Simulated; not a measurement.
# ScCu: response to strain

Aim: deform ScCu (zz strain of -1 %) and compute stress, forces and field gradients with LAPW, PAW and all-electron datasets made for the crystal.

Computed with an electronic-structure code (DFT LDA, scalar-relativistic, unless a step's input says otherwise).

## 1. The starting structure

The structure is cubic, space group Pm-3m (No. 221). Conventional cell: a = 3.256 Å, b = 3.256 Å, c = 3.256 Å, α = 90.00°, β = 90.00°, γ = 90.00°. Sc (site symmetry m-3m) has 8 Cu at 2.82 Å as nearest neighbours. Cu (site symmetry m-3m) has 8 Sc at 2.82 Å as nearest neighbours.

Coordinates:

```
CELL_PARAMETERS angstrom
3.25600 0.00000 0.00000
0.00000 3.25600 0.00000
0.00000 0.00000 3.25600
ATOMIC_POSITIONS crystal
Sc 0.50000 0.50000 0.50000
Cu 0.00000 0.00000 0.00000
```

Atoms are numbered in the order of the input: Sc1, Cu2.

## 2. The deformed structure

Space group Pm-3m before, P4/mmm after.

## 3. All-electron LAPW

Input file input.yaml:

```yaml
crystal:
  lattice:
    - [3.256, 0.0, 0.0]
    - [0.0, 3.256, 0.0]
    - [0.0, 0.0, 3.22344]
  atoms:
    - { symbol: Sc, position: [0.5, 0.5, 0.5] }
    - { symbol: Cu, position: [0.0, 0.0, 0.0] }
kpoints:
  mp_grid: { grid: [11, 11, 11] }
  band_path:
    path:
      - [0.0, 0.0, 0.0]
      - [0.0, 0.5, 0.0]
      - [0.5, 0.5, 0.0]
      - [0.0, 0.0, 0.0]
      - [0.0, 0.0, 0.5]
      - [0.0, 0.5, 0.5]
      - [0.5, 0.5, 0.5]
      - [0.0, 0.0, 0.5]
      - [0.0, 0.5, 0.0]
    npoints: 5
scf:
  occupations: { method: fermi_dirac, width: 0.05 }
hamiltonian:
  xc: lda
  pseudopotentials: { kind: all_electron, lapw: { basis_error: 0.0005 } }
output:
  forces: true
  stress: true
  eigenvalues: true
```

Run with:

```
dft run input.yaml --threads 1 --pin off --max-ram 3072MiB --backend cpu --events-out ev --progress --plain --runs-dir out
```

The program printed, cut to the lines that bear on the results:

```text
LAPW: plane waves up to 8.073 Å⁻¹, error target 5.0e-4 eV per atom; small_component_spin mean_spin; Sc in spheres of 1.391 Å, 11 of its electrons in bands, Dirac shells []; Cu in spheres of 1.420 Å, 19 of its electrons in bands, Dirac shells []
[...]
Pseudopotentials: kind: all_electron
Pseudopotential: Sc, LAPW, valence charge 11, Koelling and Harmon's equation, gaussian nucleus
Pseudopotential: Cu, LAPW, valence charge 19, Koelling and Harmon's equation, gaussian nucleus
Functional definition: SPW92
[...]
Crystal: 2 atoms, lattice volume = 34.173 Å³
Basis set: ecut = 248.3267378156562 eV, 305 PW (Γ), exchange–correlation at level 2
Bands: 19, of which v1, the nominal top of the filled ones, is band 15 counted from 1 (14 counted from 0)
Symmetry: 16 space group operations
Space group: P4/mmm (ITA 123), of the structure as read, at distance tolerance 3.2e-5 Å
k-points: 126 of 1331
[...]
SCF iter   1: F=—  HF=-65716.713987 eV  |F-HF|=—  |Δ(HF+E_count)|=         —  Δρ=6.78e-2  dr2=2.44e0  ethr=8.12e-3  ⟨swp⟩=2.0  Hψ=16637  notcnv=0
[...]
SCF iter  11: F=-65714.287323 eV  HF=-65714.287323 eV  |F-HF|=6.11e-10  |Δ(HF+E_count)|=   1.71e-8  Δρ=3.77e-7  dr2=8.89e-11  ethr=5.03e-11  ⟨swp⟩=2.2  Hψ=7194  notcnv=0
[...]
NSCF: frozen V_eff on 41 k-points
SCF converged after 11 iterations
Free energy (F): -65714.287323 eV
[...]
E sigma→0 (E₀):  -65714.280146 eV
Entropy (-TS):   -0.014354 eV (-7.177 meV/atom)
Fermi energy:    12.608580 eV
[...]
--- Forces (eV/Å), atoms counted from 1 ---
  atom   1  Sc     0.00000000     0.00000000     0.00000000
  atom   2  Cu    -0.00000000     0.00000000     0.00000000
[...]
--- Stress (GPa, compression-positive) ---
       -6.969162       0.000000       0.000000
        0.000000      -6.969162       0.000000
        0.000000       0.000000      -6.570613
  P = ⅓ Tr σ = -6.8363 GPa (-68.363 kbar)
--- Band table (eV; the first three rows and the last of 126) ---
  k-point 0: bands = ["-99.5598", "-57.3666", "-57.3666", "-57.3651", "-36.5547", "-15.3420", "-15.3420", "-15.3352", "5.5012", "8.7289", "8.7356", "9.5757", "9.5935", "9.5935", "13.0924", "13.1250", "15.7622", "15.7874", "15.7874"]
[...]
```

Wall time 22 s (1 thread of Intel Xeon Platinum 8488C (Sapphire Rapids), shared host); peak memory 0.48 GiB.

Result: pressure -6.84 GPa; no gap.

## 4. Frozen-core PAW

Input file input.yaml:

```yaml
crystal:
  lattice:
    - [3.256, 0.0, 0.0]
    - [0.0, 3.256, 0.0]
    - [0.0, 0.0, 3.22344]
  atoms:
    - { symbol: Sc, position: [0.5, 0.5, 0.5] }
    - { symbol: Cu, position: [0.0, 0.0, 0.0] }
kpoints:
  mp_grid: { grid: [11, 11, 11] }
scf:
  occupations: { method: fermi_dirac, width: 0.05 }
hamiltonian:
  xc: lda
  pseudopotentials: { kind: paw }
output:
  forces: true
  stress: true
  eigenvalues: true
  efg: { contact_densities: true }
```

Run with:

```
dft run input.yaml --threads 1 --pin off --max-ram 3072MiB --backend cpu --events-out ev --progress --plain --runs-dir out
```

The program printed, cut to the lines that bear on the results:

```text
[...]
Pseudopotentials: kind: paw
Pseudopotential: Sc, paw, valence charge 11, recommended cutoff 420 eV (normal)
Pseudopotential: Cu, paw, valence charge 19, recommended cutoff 420 eV (normal)
[... 1 set-up line as earlier in the session ...]
[...]
Crystal: 2 atoms, lattice volume = 34.173 Å³
Basis set: ecut = 420 eV, 691 PW (Γ)
Bands: 19, of which v1, the nominal top of the filled ones, is band 15 counted from 1 (14 counted from 0)
[... 2 set-up lines as earlier in the session ...]
k-points: 126 of 1331
[...]
SCF iter   1: F=—  HF=-8645.245396 eV  |F-HF|=—  |Δ(HF+E_count)|=         —  Δρ=1.43e-2  dr2=3.35e-2  ethr=1.77e-3  ⟨swp⟩=3.2  Hψ=9188  notcnv=0
[...]
SCF iter   6: F=-8645.237201 eV  HF=-8645.237201 eV  |F-HF|=2.09e-10  |Δ(HF+E_count)|=   4.73e-9  Δρ=3.73e-6  dr2=2.91e-9  ethr=1.92e-10  ⟨swp⟩=2.3  Hψ=8181  notcnv=0
[...]
  atom   1  Sc     0.00000000     0.00000000     0.00000000
  atom   2  Cu     0.00000000     0.00000000     0.00000000
[...]
--- Stress (GPa, compression-positive) ---
       -6.975882       0.000000       0.000000
        0.000000      -6.975882       0.000000
        0.000000       0.000000      -6.575034
  P = ⅓ Tr σ = -6.8423 GPa (-68.423 kbar)
--- PAW observables at the nuclei: V_zz in 10²¹ V/m², potentials from the cell's mean, atoms counted from 1 ---
  atom   1  Sc V_zz =    +0.155703   η = 0.0000   by run symmetry: allowed
            electrostatic potential = -2371.357484 V   contact ρ = 48237.608264 e/Å³
  atom   2  Cu V_zz =    +0.035886   η = 0.0000   by run symmetry: allowed
            electrostatic potential = -3757.266961 V   contact ρ = 146795.792619 e/Å³
--- Band table (eV; the first three rows and the last of 126) ---
  k-point 0: bands = ["-99.7351", "-57.5355", "-57.5355", "-57.5339", "-36.7283", "-15.5197", "-15.5197", "-15.5129", "5.3319", "8.5625", "8.5693", "9.4087", "9.4266", "9.4266", "12.9262", "12.9588", "15.5955", "15.6207", "15.6207"]
[...]
```

Wall time 4.1 s (1 thread of Intel Xeon Platinum 8488C (Sapphire Rapids), shared host); peak memory 0.45 GiB.

This run gives: pressure -6.84 GPa; no gap; Vzz Sc1 0.16 (η = 0.00), Cu2 0.04 (η = 0.00) (10²¹ V/m²).

## 5. Datasets made for this crystal

input.yaml: that of step 4 with these lines changed.

```diff
@@ -14,3 +14,3 @@
   xc: lda
-  pseudopotentials: { kind: paw }
+  pseudopotentials: { kind: all_electron, datasets: crystal }
 output:
```

Run with:

```
dft run input.yaml --threads 1 --pin off --max-ram 3072MiB --backend cpu --events-out ev --progress --plain --runs-dir out
```

The program printed, cut to the lines that bear on the results:

```text
[...]
band count auto-derived: 17 (N_el = 22.0; filled up to band 11; 15 by the electrons, moments and atoms)
[...]
[... 1 set-up line as earlier in the session ...]
Pseudopotential: Sc, paw, valence charge 11, recommended cutoff 240 eV (normal), Koelling and Harmon's equation, gaussian nucleus
Pseudopotential: Cu, paw, valence charge 19, recommended cutoff 240 eV (normal), Koelling and Harmon's equation, gaussian nucleus
[... 1 set-up line as earlier in the session ...]
[...]
Crystal: 2 atoms, lattice volume = 34.173 Å³
Basis set: ecut = 240 eV, 257 PW (Γ)
Bands: 17, of which v1, the nominal top of the filled ones, is band 11 counted from 1 (10 counted from 0)
[... 2 set-up lines as earlier in the session ...]
k-points: 126 of 1331
[...]
  atom   2  Cu    -0.00000000     0.00000000     0.00000000
[...]
--- Stress (GPa, compression-positive) ---
       -6.967774       0.000000       0.000000
        0.000000      -6.967774       0.000000
        0.000000       0.000000      -6.569212
  P = ⅓ Tr σ = -6.8349 GPa (-68.349 kbar)
  It holds what live shells' own plane waves past their cutoff add
--- PAW observables at the nuclei: V_zz in 10²¹ V/m², potentials from the cell's mean, atoms counted from 1 ---
  atom   1  Sc V_zz =    +0.156046   η = 0.0000   by run symmetry: allowed
            electrostatic potential = -2368.289551 V   contact ρ = 48282.591157 e/Å³
  atom   2  Cu V_zz =    +0.042067   η = 0.0000   by run symmetry: allowed
            electrostatic potential = -3754.234497 V   contact ρ = 146865.079397 e/Å³
--- Band table (eV; the first three rows and the last of 126) ---
  k-point 0: bands = ["-36.5547", "-15.3420", "-15.3420", "-15.3352", "5.5012", "8.7287", "8.7354", "9.5757", "9.5935", "9.5935", "13.0924", "13.1250", "15.7622", "15.7874", "15.7874"]
[...]
```

Wall time 14 s (1 thread of Intel Xeon Platinum 8488C (Sapphire Rapids), shared host); peak memory 0.58 GiB.

This run gives: pressure -6.83 GPa; no gap; Vzz Sc1 0.16 (η = 0.00), Cu2 0.04 (η = 0.00) (10²¹ V/m²).

## 6. Side by side

Stress (GPa, compression positive):

```tsv
method	xx	yy	zz	yz	xz	xy
LAPW	-6.97	-6.97	-6.57	0.00	0.00	0.00
PAW	-6.98	-6.98	-6.58	0.00	0.00	0.00
crystal datasets	-6.97	-6.97	-6.57	0.00	0.00	0.00
```

```
          method  pressure (GPa)  Vzz Sc1 (10²¹ V/m²)  Vzz Cu2 (10²¹ V/m²)  SCF cycles, all passes
            LAPW           -6.84                    –                    –                      11
             PAW           -6.84                 0.16                 0.04                       6
crystal datasets           -6.83                 0.16                 0.04                      12
```

## 7. Results

| quantity | value |
| --- | --- |
| pressure | LAPW -6.84, PAW -6.84, crystal datasets -6.83 GPa |
| largest shear or deviatoric stress (LAPW) | 0.27 GPa |

In words: The largest part of the stress beyond the pressure is 0.27 GPa in size, in the zz component; the atoms are carried along and not relaxed. No run of the undeformed cell stands beside it, so the pressure holds what the given cell had before the change. PAW: stress within 0.01 GPa of LAPW. Crystal datasets: stress within 0.01 GPa of LAPW.
